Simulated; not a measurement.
# C8H14O2: a spread of methods and bases

How do the results and run time of C8H14O2 respond when the settings are drawn wide?

Program: an electronic-structure code, Gaussian basis. Level of theory: the settings change from run to run. These are calculated values, not measurements.

**1. The relaxed structure**

An earlier PBE0-D4 in a triple-zeta def2 set relaxation fixed the geometry.

SMILES `CC(=O)OC1CCCCC1`, 24 atoms, charge 0, spin multiplicity 1.

Atoms are counted from 1 here; the program's logs count them from 0.

Bond lengths: C1–C2 1.499 Å, C1–H11 1.092 Å, C1–H12 1.087 Å, C1–H13 1.092 Å, C2–O3 1.202 Å, C2–O4 1.339 Å, O4–C5 1.438 Å, C5–C6 1.511 Å, C5–C10 1.528 Å, C5–H14 1.093 Å, C6–C7 1.533 Å, C6–H15 1.095 Å, C6–H16 1.092 Å, C7–C8 1.535 Å, C7–H17 1.093 Å, C7–H18 1.094 Å, C8–C9 1.521 Å, C8–H19 1.096 Å and more. Angles: C2–C1–H11 109.9°, C2–C1–H12 109.6°, C2–C1–H13 109.9°, H11–C1–H12 110.1°, H11–C1–H13 107.3°, H12–C1–H13 110.1°, C1–C2–O3 125.1°, C1–C2–O4 110.9°, O3–C2–O4 124.0°, C2–O4–C5 116.8°, O4–C5–C6 107.8°, O4–C5–C10 110.6°, O4–C5–H14 107.2°, C6–C5–C10 111.2°, C6–C5–H14 110.0°, C10–C5–H14 109.9°, C5–C6–C7 109.9°, C5–C6–H15 108.6° and more.

**2. B2PLYP/aug-cc-pVTZ**

Set apart from the defaults: high accuracy.

in.yaml reads:

```yaml
crystal:
  periodic: [false, false, false]
  atoms:
    - {symbol: C, position_ang: [-0.633429, 1.071308, -3.660068]}
    - {symbol: C, position_ang: [0.061472, 0.368537, -2.533369]}
    - {symbol: O, position_ang: [1.112872, -0.207846, -2.622108]}
    - {symbol: O, position_ang: [-0.649668, 0.460363, -1.402707]}
    - {symbol: C, position_ang: [-0.099105, -0.177288, -0.237868]}
    - {symbol: C, position_ang: [-1.236885, -0.457497, 0.715781]}
    - {symbol: C, position_ang: [-0.733802, -1.295888, 1.896911]}
    - {symbol: C, position_ang: [0.721110, -0.971145, 2.262319]}
    - {symbol: C, position_ang: [1.052655, 0.474095, 1.922478]}
    - {symbol: C, position_ang: [0.960817, 0.711643, 0.411316]}
    - {symbol: H, position_ang: [-1.618305, 0.629111, -3.821749]}
    - {symbol: H, position_ang: [-0.035188, 0.990533, -4.564024]}
    - {symbol: H, position_ang: [-0.787099, 2.121292, -3.404401]}
    - {symbol: H, position_ang: [0.352946, -1.117224, -0.566230]}
    - {symbol: H, position_ang: [-1.644108, 0.497074, 1.064828]}
    - {symbol: H, position_ang: [-2.045604, -0.971172, 0.191459]}
    - {symbol: H, position_ang: [-1.382937, -1.118338, 2.758628]}
    - {symbol: H, position_ang: [-0.822760, -2.359830, 1.659969]}
    - {symbol: H, position_ang: [1.401717, -1.628805, 1.710535]}
    - {symbol: H, position_ang: [0.896388, -1.172045, 3.322071]}
    - {symbol: H, position_ang: [0.353256, 1.132146, 2.449521]}
    - {symbol: H, position_ang: [2.050132, 0.739829, 2.280442]}
    - {symbol: H, position_ang: [1.922985, 0.526567, -0.070559]}
    - {symbol: H, position_ang: [0.697340, 1.754284, 0.210225]}
basis:
  gaussian: {orbitals: aug-cc-pVTZ}
hamiltonian: {xc: {name: B2PLYP}}
accuracy: high
output: {forces: true}
```

On the command line:

```sh
$ dft run in.yaml --threads 4 --pin off --events-out ev --progress --plain --max-ram 63488MiB --backend cuda --devices 0, --max-vram 37GiB
```

What it wrote:

```text
Functional definition: B2PLYP
  name "B2PLYP"
  cite "Grimme, J. Chem. Phys. 124, 034108 (2006) doi:10.1063/1.2148954"
  cite "Becke, Phys. Rev. A 38, 3098 (1988) doi:10.1103/PhysRevA.38.3098"
  cite "Lee, Yang & Parr, Phys. Rev. B 37, 785 (1988) doi:10.1103/PhysRevB.37.785"
  parameter a = 0.53
  parameter c = 0.27
  exchange = (1 - a)*b88_x + a*exact_x
  correlation = (1 - c)*lyp_c + c*(mp2_os + mp2_ss)
11563 factors; integrals over basis functions are off by at most 1.6e-8 eV
mean field evaluation 1: about -12582.4599 eV, gradient 8.2e1 eV
mean field evaluation 2: about -12582.6011 eV, gradient 8.2e1 eV
mean field evaluation 4: about -12596.8425 eV, gradient 1.2e1 eV
mean field evaluation 8: about -12597.0979 eV, gradient 1.6e0 eV
mean field evaluation 16: about -12597.1027 eV, gradient 1.3e-3 eV
mean field -12597.10270584 eV, -462.9349858168 hartree, gradient 4.3e-8 eV, S^2 0.000000; 0 other end points of the search recorded, 0 dependent functions left out
10 core orbitals not correlated: weight in the atoms' cores, before any rotation towards them, 1.000 or more for the frozen orbitals, at most 0.000 for the correlated occupied ones
reference -12597.10275048 eV, -462.9349874574 hartree; 29, 29 occupied and 743, 743 virtual orbitals, 11563 factors
second order -60.95449674 eV of doubles, -0.00000000 eV of singles
the calculation of the forces begins
Total energy: -12613.56046460 eV, -463.5397972959 hartree
Atom 0 at    -0.633429     1.071308    -3.660068 Å, force    -0.143637     0.133994    -0.196834 eV/Å
Atom 1 at     0.061472     0.368537    -2.533369 Å, force    -0.279995     0.232203    -0.258155 eV/Å
Atom 2 at     1.112872    -0.207846    -2.622108 Å, force     0.606325    -0.328261    -0.060799 eV/Å
Atom 3 at    -0.649668     0.460363    -1.402707 Å, force    -0.360354     0.171194     0.089104 eV/Å
Atom 4 at    -0.099105    -0.177288    -0.237868 Å, force     0.165796    -0.316149     0.116791 eV/Å
Atom 5 at    -1.236885    -0.457497     0.715781 Å, force    -0.294654     0.097364    -0.066632 eV/Å
Atom 6 at    -0.733802    -1.295888     1.896911 Å, force    -0.182255    -0.224644     0.166066 eV/Å
Atom 7 at     0.721110    -0.971145     2.262319 Å, force     0.209181    -0.203416     0.146990 eV/Å
Atom 8 at     1.052655     0.474095     1.922478 Å, force     0.097678     0.220490     0.229484 eV/Å
Atom 9 at     0.960817     0.711643     0.411316 Å, force     0.169201     0.202690    -0.170705 eV/Å
Atom 10 at    -1.618305     0.629111    -3.821749 Å, force     0.094548     0.040793     0.005608 eV/Å
Atom 11 at    -0.035188     0.990533    -4.564024 Å, force    -0.060661     0.011994     0.078259 eV/Å
Atom 12 at    -0.787099     2.121292    -3.404401 Å, force     0.019230    -0.095662    -0.032430 eV/Å
Atom 13 at     0.352946    -1.117224    -0.566230 Å, force    -0.053902     0.093201     0.034378 eV/Å
Atom 14 at    -1.644108     0.497074     1.064828 Å, force     0.031658    -0.083330    -0.029981 eV/Å
Atom 15 at    -2.045604    -0.971172     0.191459 Å, force     0.065039     0.041577     0.044130 eV/Å
Atom 16 at    -1.382937    -1.118338     2.758628 Å, force     0.058139    -0.014461    -0.068715 eV/Å
Atom 17 at    -0.822760    -2.359830     1.659969 Å, force     0.005222     0.090696     0.017020 eV/Å
Atom 18 at     1.401717    -1.628805     1.710535 Å, force    -0.057746     0.054929     0.047900 eV/Å
Atom 19 at     0.896388    -1.172045     3.322071 Å, force    -0.014056     0.017674    -0.087011 eV/Å
Atom 20 at     0.353256     1.132146     2.449521 Å, force     0.061711    -0.055587    -0.045330 eV/Å
Atom 21 at     2.050132     0.739829     2.280442 Å, force    -0.081972    -0.022161    -0.028414 eV/Å
Atom 22 at     1.922985     0.526567    -0.070559 Å, force    -0.076431     0.015986     0.052960 eV/Å
Atom 23 at     0.697340     1.754284     0.210225 Å, force     0.021935    -0.081116     0.016315 eV/Å
Dipole moment:    -0.308748     0.132206     0.237395 e Å
```

It took 46 s on 1 × H100 (card shared with other runs) with 4 threads of AMD EPYC 7R13, shared host; peak host memory 29 GiB.

Largest force 0.692 eV/Å, dipole 1.98 D.

**3. wB97X/aug-pcseg-2**

Set apart from the defaults: atoms shaken by 0.15 Å, density fitting with def2-universal-jkfit.

in.yaml reads:

```yaml
crystal:
  periodic: [false, false, false]
  atoms:
    - {symbol: C, position_ang: [-0.829818, 1.363673, -3.868323]}
    - {symbol: C, position_ang: [0.202653, 0.356459, -2.594909]}
    - {symbol: O, position_ang: [1.164999, -0.070068, -2.578308]}
    - {symbol: O, position_ang: [-0.652447, 0.469118, -1.414974]}
    - {symbol: C, position_ang: [0.057414, -0.217979, -0.233977]}
    - {symbol: C, position_ang: [-1.143409, -0.554857, 0.661204]}
    - {symbol: C, position_ang: [-1.145597, -1.560885, 1.788962]}
    - {symbol: C, position_ang: [0.849154, -1.148879, 2.355939]}
    - {symbol: C, position_ang: [0.965282, 0.270613, 1.937078]}
    - {symbol: C, position_ang: [0.980041, 0.688189, 0.671469]}
    - {symbol: H, position_ang: [-1.716606, 0.653980, -3.970023]}
    - {symbol: H, position_ang: [-0.333900, 0.951278, -4.766689]}
    - {symbol: H, position_ang: [-0.721498, 2.021894, -3.121324]}
    - {symbol: H, position_ang: [0.507799, -0.981320, -0.464595]}
    - {symbol: H, position_ang: [-1.606415, 0.752088, 0.972794]}
    - {symbol: H, position_ang: [-2.103443, -1.016393, -0.109621]}
    - {symbol: H, position_ang: [-1.183436, -0.858188, 2.718778]}
    - {symbol: H, position_ang: [-0.709714, -2.432577, 1.370896]}
    - {symbol: H, position_ang: [1.536790, -1.539105, 1.905735]}
    - {symbol: H, position_ang: [1.257860, -0.851959, 3.208599]}
    - {symbol: H, position_ang: [0.477605, 1.072837, 2.112489]}
    - {symbol: H, position_ang: [2.066260, 0.737966, 2.331092]}
    - {symbol: H, position_ang: [1.861012, 0.484933, 0.227593]}
    - {symbol: H, position_ang: [0.521067, 1.750953, 0.173379]}
basis:
  gaussian: {orbitals: aug-pcseg-2, fitting: {mean_field: def2-universal-jkfit}}
hamiltonian: {xc: {name: wB97X}}
output: {forces: true}
```

The command is unchanged.

What it wrote:

```text
Functional definition: wB97X
  name "wB97X"
  cite "Chai & Head-Gordon, J. Chem. Phys. 128, 084106 (2008) doi:10.1063/1.2834918"
  cite "Becke, J. Chem. Phys. 107, 8554 (1997) doi:10.1063/1.475007"
  parameter omega = 0.3/bohr
  parameter cx = 0.157706
  parameter cx1 = 0.726479
  parameter cx2 = 1.04760
  parameter cx3 = -5.70635
  parameter cx4 = 13.2794
  parameter css1 = -4.33879
  parameter css2 = 18.2308
  parameter css3 = -31.7430
  parameter css4 = 17.2901
  parameter cos1 = 2.37031
  parameter cos2 = -11.3995
  parameter cos3 = 6.58405
  parameter cos4 = -3.78132
  # The coefficients of nought are those of the uniform gas.
  exchange = spin_sum(e_x_unif_sr(omega)*poly(b97_u_x, 1 - cx, cx1, cx2, cx3, cx4)) + cx*exact_x_sr(omega)
      + exact_x_lr(omega)
  correlation = spin_sum(e_c_pw_same_spin*poly(b97_u_same, 1, css1, css2, css3, css4))
      + integral(e_c_pw_opposite_spin*poly(b97_u_opposite, 1, cos1, cos2, cos3, cos4))
1006 factors; integrals over basis functions are off by at most 1.1e0 eV
1006 factors; integrals over basis functions are off by at most 9.5e-4 eV
mean field evaluation 1: about -12590.6068 eV, gradient 8.1e1 eV
mean field evaluation 2: about -12592.9986 eV, gradient 7.7e1 eV
mean field evaluation 4: about -12604.8294 eV, gradient 4.9e0 eV
mean field evaluation 8: about -12604.8902 eV, gradient 2.0e-1 eV
mean field evaluation 16: about -12604.8904 eV, gradient 1.7e-4 eV
mean field -12604.89039041 eV, -463.2211779459 hartree, gradient 5.4e-5 eV, S^2 0.000000; 0 other end points of the search recorded, 2 dependent functions left out
the calculation of the forces begins
reference -12604.89031178 eV, -463.2211750563 hartree; 39, 39 occupied and 741, 741 virtual orbitals, 1006 factors
Total energy: -12604.89031178 eV, -463.2211750563 hartree
Atom 0 at    -0.829818     1.363673    -3.868323 Å, force     0.978844    -8.904137    -0.752316 eV/Å
Atom 1 at     0.202653     0.356459    -2.594909 Å, force   -19.275884     8.604288    -0.017094 eV/Å
Atom 2 at     1.164999    -0.070068    -2.578308 Å, force    16.456417    -7.215832    -0.627229 eV/Å
Atom 3 at    -0.652447     0.469118    -1.414974 Å, force     3.213065    -1.379372     0.101064 eV/Å
Atom 4 at     0.057414    -0.217979    -0.233977 Å, force    -7.340922     8.334325     3.534230 eV/Å
Atom 5 at    -1.143409    -0.554857     0.661204 Å, force    -5.474994     2.520725    -2.658949 eV/Å
Atom 6 at    -1.145597    -1.560885     1.788962 Å, force     5.438743     5.369118     1.487596 eV/Å
Atom 7 at     0.849154    -1.148879     2.355939 Å, force    -9.708885     5.369106     0.723606 eV/Å
Atom 8 at     0.965282     0.270613     1.937078 Å, force     6.595528    -0.957567     4.617854 eV/Å
Atom 9 at     0.980041     0.688189     0.671469 Å, force    -3.159492     1.950435   -12.685580 eV/Å
Atom 10 at    -1.716606     0.653980    -3.970023 Å, force     0.381008     1.738503     1.156416 eV/Å
Atom 11 at    -0.333900     0.951278    -4.766689 Å, force     0.726768     2.242393     0.251116 eV/Å
Atom 12 at    -0.721498     2.021894    -3.121324 Å, force    -0.232540     3.870437     1.194004 eV/Å
Atom 13 at     0.507799    -0.981320    -0.464595 Å, force     4.680586    -8.068876    -3.283868 eV/Å
Atom 14 at    -1.606415     0.752088     0.972794 Å, force     1.150321    -4.380580    -0.638131 eV/Å
Atom 15 at    -2.103443    -1.016393    -0.109621 Å, force     2.749435     1.648191     2.115144 eV/Å
Atom 16 at    -1.183436    -0.858188     2.718778 Å, force    -1.201836    -3.074974    -0.711742 eV/Å
Atom 17 at    -0.709714    -2.432577     1.370896 Å, force    -0.856509    -1.866109     0.973467 eV/Å
Atom 18 at     1.536790    -1.539105     1.905735 Å, force     7.015493    -5.701989    -5.569269 eV/Å
Atom 19 at     1.257860    -0.851959     3.208599 Å, force     0.390760    -1.048041     5.505667 eV/Å
Atom 20 at     0.477605     1.072837     2.112489 Å, force    -5.166916     4.296383     5.034512 eV/Å
Atom 21 at     2.066260     0.737966     2.331092 Å, force    -2.422313    -1.496501    -0.327852 eV/Å
Atom 22 at     1.861012     0.484933     0.227593 Å, force     3.462672     0.277266    -1.928611 eV/Å
Atom 23 at     0.521067     1.750953     0.173379 Å, force     1.600650    -2.127190     2.505967 eV/Å
Dipole moment:     0.067692    -0.066122     0.002751 e Å
```

Wall time 5.5 s (1 × H100 (card shared with other runs) with 4 threads of AMD EPYC 7R13, shared host).

Largest force 21.109 eV/Å, dipole 0.45 D.

**4. wB97M-V/def2-SVP**

This run has unrestricted orbitals.

in.yaml reads:

```yaml
crystal:
  periodic: [false, false, false]
  atoms:
    - {symbol: C, position_ang: [-0.633429, 1.071308, -3.660068]}
    - {symbol: C, position_ang: [0.061472, 0.368537, -2.533369]}
    - {symbol: O, position_ang: [1.112872, -0.207846, -2.622108]}
    - {symbol: O, position_ang: [-0.649668, 0.460363, -1.402707]}
    - {symbol: C, position_ang: [-0.099105, -0.177288, -0.237868]}
    - {symbol: C, position_ang: [-1.236885, -0.457497, 0.715781]}
    - {symbol: C, position_ang: [-0.733802, -1.295888, 1.896911]}
    - {symbol: C, position_ang: [0.721110, -0.971145, 2.262319]}
    - {symbol: C, position_ang: [1.052655, 0.474095, 1.922478]}
    - {symbol: C, position_ang: [0.960817, 0.711643, 0.411316]}
    - {symbol: H, position_ang: [-1.618305, 0.629111, -3.821749]}
    - {symbol: H, position_ang: [-0.035188, 0.990533, -4.564024]}
    - {symbol: H, position_ang: [-0.787099, 2.121292, -3.404401]}
    - {symbol: H, position_ang: [0.352946, -1.117224, -0.566230]}
    - {symbol: H, position_ang: [-1.644108, 0.497074, 1.064828]}
    - {symbol: H, position_ang: [-2.045604, -0.971172, 0.191459]}
    - {symbol: H, position_ang: [-1.382937, -1.118338, 2.758628]}
    - {symbol: H, position_ang: [-0.822760, -2.359830, 1.659969]}
    - {symbol: H, position_ang: [1.401717, -1.628805, 1.710535]}
    - {symbol: H, position_ang: [0.896388, -1.172045, 3.322071]}
    - {symbol: H, position_ang: [0.353256, 1.132146, 2.449521]}
    - {symbol: H, position_ang: [2.050132, 0.739829, 2.280442]}
    - {symbol: H, position_ang: [1.922985, 0.526567, -0.070559]}
    - {symbol: H, position_ang: [0.697340, 1.754284, 0.210225]}
basis:
  gaussian: {orbitals: def2-SVP}
magnetization: {spin_polarized: true, initial_magnetization: 0}
hamiltonian: {xc: {name: wB97M-V}}
```

On the command line:

```sh
$ dft run in.yaml --threads 4 --pin off --events-out ev --progress --plain --max-ram 63488MiB --backend cpu
```

What it wrote:

```text
Functional definition: wB97M-V
  name "wB97M-V"
  cite "Mardirossian & Head-Gordon, J. Chem. Phys. 144, 214110 (2016) doi:10.1063/1.4952647"
  cite "Becke, J. Chem. Phys. 107, 8554 (1997) doi:10.1063/1.475007"
  cite "Vydrov & Van Voorhis, J. Chem. Phys. 133, 244103 (2010) doi:10.1063/1.3521275"
  # Of w^i u^j: cxij and so on, Table III.
  parameter omega = 0.3/bohr
  parameter cx = 0.15
  parameter cx01 = 1.007
  parameter cx10 = 0.259
  parameter css00 = 0.443
  parameter css04 = -1.437
  parameter css10 = -4.535
  parameter css20 = -3.390
  parameter css43 = 4.278
  parameter cos00 = 1.000
  parameter cos10 = 1.358
  parameter cos20 = 2.924
  parameter cos21 = -8.812
  parameter cos60 = -1.390
  parameter cos61 = 9.142
  parameter b = 6.0
  parameter c = 0.01
  gx(w, u) = 1 - cx + cx01*u + cx10*w
  gss(w, u) = css00 + css04*u^4 + css10*w + css20*w^2 + css43*w^4*u^3
  gos(w, u) = cos00 + cos10*w + (cos20 + cos21*u)*w^2 + (cos60 + cos61*u)*w^6
  exchange = spin_sum(e_x_unif_sr(omega)*gx(b97_w, b97_u_x)) + cx*exact_x_sr(omega) + exact_x_lr(omega)
  correlation = spin_sum(e_c_pw_mod_same_spin*gss(b97_w, b97_u_same))
      + integral(e_c_pw_mod_opposite_spin*gos(b97_w_opposite, b97_u_opposite)) + vv10(b, c)
2362 factors; their error is unknown
564 factors; integrals over basis functions are off by at most 7.9e-6 eV
mean field evaluation 1: about -12596.3111 eV, gradient 4.3e1 eV
mean field evaluation 2: about -12598.0255 eV, gradient 4.2e1 eV
mean field evaluation 4: about -12604.4503 eV, gradient 2.5e0 eV
mean field evaluation 8: about -12604.4805 eV, gradient 6.5e-2 eV
mean field evaluation 16: about -12604.4062 eV, gradient 4.2e-4 eV
mean field -12604.40624797 eV, -463.2033860394 hartree, gradient 4.0e-5 eV, S^2 0.000000; 0 other end points of the search recorded, 0 dependent functions left out
reference -12604.40630350 eV, -463.2033880802 hartree; 39, 39 occupied and 171, 171 virtual orbitals, 2362 factors
Total energy: -12604.40630350 eV, -463.2033880802 hartree
```

Run time: 20 s. Hardware: 4 threads of AMD EPYC 7R13, shared host; peak memory 1.7 GiB.

⟨S²⟩ 0.000.

**5. CAM-B3LYP/aug-cc-pVTZ**

Options: charge -1, multiplicity 2.

Edit in.yaml of step 4 so:

```diff
@@ -28,4 +28,5 @@
 basis:
-  gaussian: {orbitals: def2-SVP}
-magnetization: {spin_polarized: true, initial_magnetization: 0}
-hamiltonian: {xc: {name: wB97M-V}}
+  gaussian: {orbitals: aug-cc-pVTZ}
+total_charge: -1
+magnetization: {spin_polarized: true, initial_magnetization: 1}
+hamiltonian: {xc: {name: CAM-B3LYP}}
```

On the command line:

```sh
$ dft run in.yaml --threads 4 --pin off --events-out ev --progress --plain --max-ram 63488MiB --backend cuda --devices 0, --max-vram 37GiB
```

What it wrote:

```text
Functional definition: CAM-B3LYP
  name "CAM-B3LYP"
  cite "Yanai, Tew & Handy, Chem. Phys. Lett. 393, 51 (2004) doi:10.1016/j.cplett.2004.06.011"
  cite "Iikura, Tsuneda, Yanai & Hirao, J. Chem. Phys. 115, 3540 (2001) doi:10.1063/1.1383587"
  cite "Becke, Phys. Rev. A 38, 3098 (1988) doi:10.1103/PhysRevA.38.3098"
  cite "Lee, Yang & Parr, Phys. Rev. B 37, 785 (1988) doi:10.1103/PhysRevB.37.785"
  cite "Vosko, Wilk & Nusair, Can. J. Phys. 58, 1200 (1980) doi:10.1139/p80-159"
  parameter alpha = 0.19
  parameter beta = 0.46
  parameter omega = 0.33/bohr
  parameter ac = 0.81
  # Exact exchange under (alpha + beta erf(omega r))/r, Becke's under what is left of 1/r.
  exchange = (1 - alpha - beta)*b88_x + beta*b88_x_sr(omega) + alpha*exact_x + beta*exact_x_lr(omega)
  correlation = (1 - ac)*vwn5_c + ac*lyp_c
2910 factors; their error is unknown
1163 factors; integrals over basis functions are off by at most 2.2e-5 eV
mean field evaluation 1: about -12603.4960 eV, gradient 5.4e1 eV
mean field evaluation 2: about -12598.1985 eV, gradient 6.7e1 eV
mean field evaluation 4: about -12617.0089 eV, gradient 6.5e0 eV
mean field evaluation 8: about -12617.3287 eV, gradient 4.5e-1 eV
mean field evaluation 16: about -12617.2884 eV, gradient 7.5e-2 eV
mean field evaluation 32: about -12617.2915 eV, gradient 2.7e-3 eV
mean field evaluation 64: about -12617.1747 eV, gradient 1.8e0 eV
mean field evaluation 96: about -12617.2449 eV, gradient 8.5e-1 eV
mean field -12617.29147846 eV, -463.6769095262 hartree, gradient 7.0e-6 eV, S^2 0.750041; 10 other end points of the search recorded, 0 dependent functions left out
reference -12617.29160202 eV, -463.6769140669 hartree; 40, 39 occupied and 742, 743 virtual orbitals, 2910 factors
Total energy: -12617.29160202 eV, -463.6769140669 hartree
```

It took 33 s on 1 × H100 (card shared with other runs) with 4 threads of AMD EPYC 7R13, shared host; peak host memory 1.8 GiB.

⟨S²⟩ 0.750.

(Part 1 of 2 ends here.)
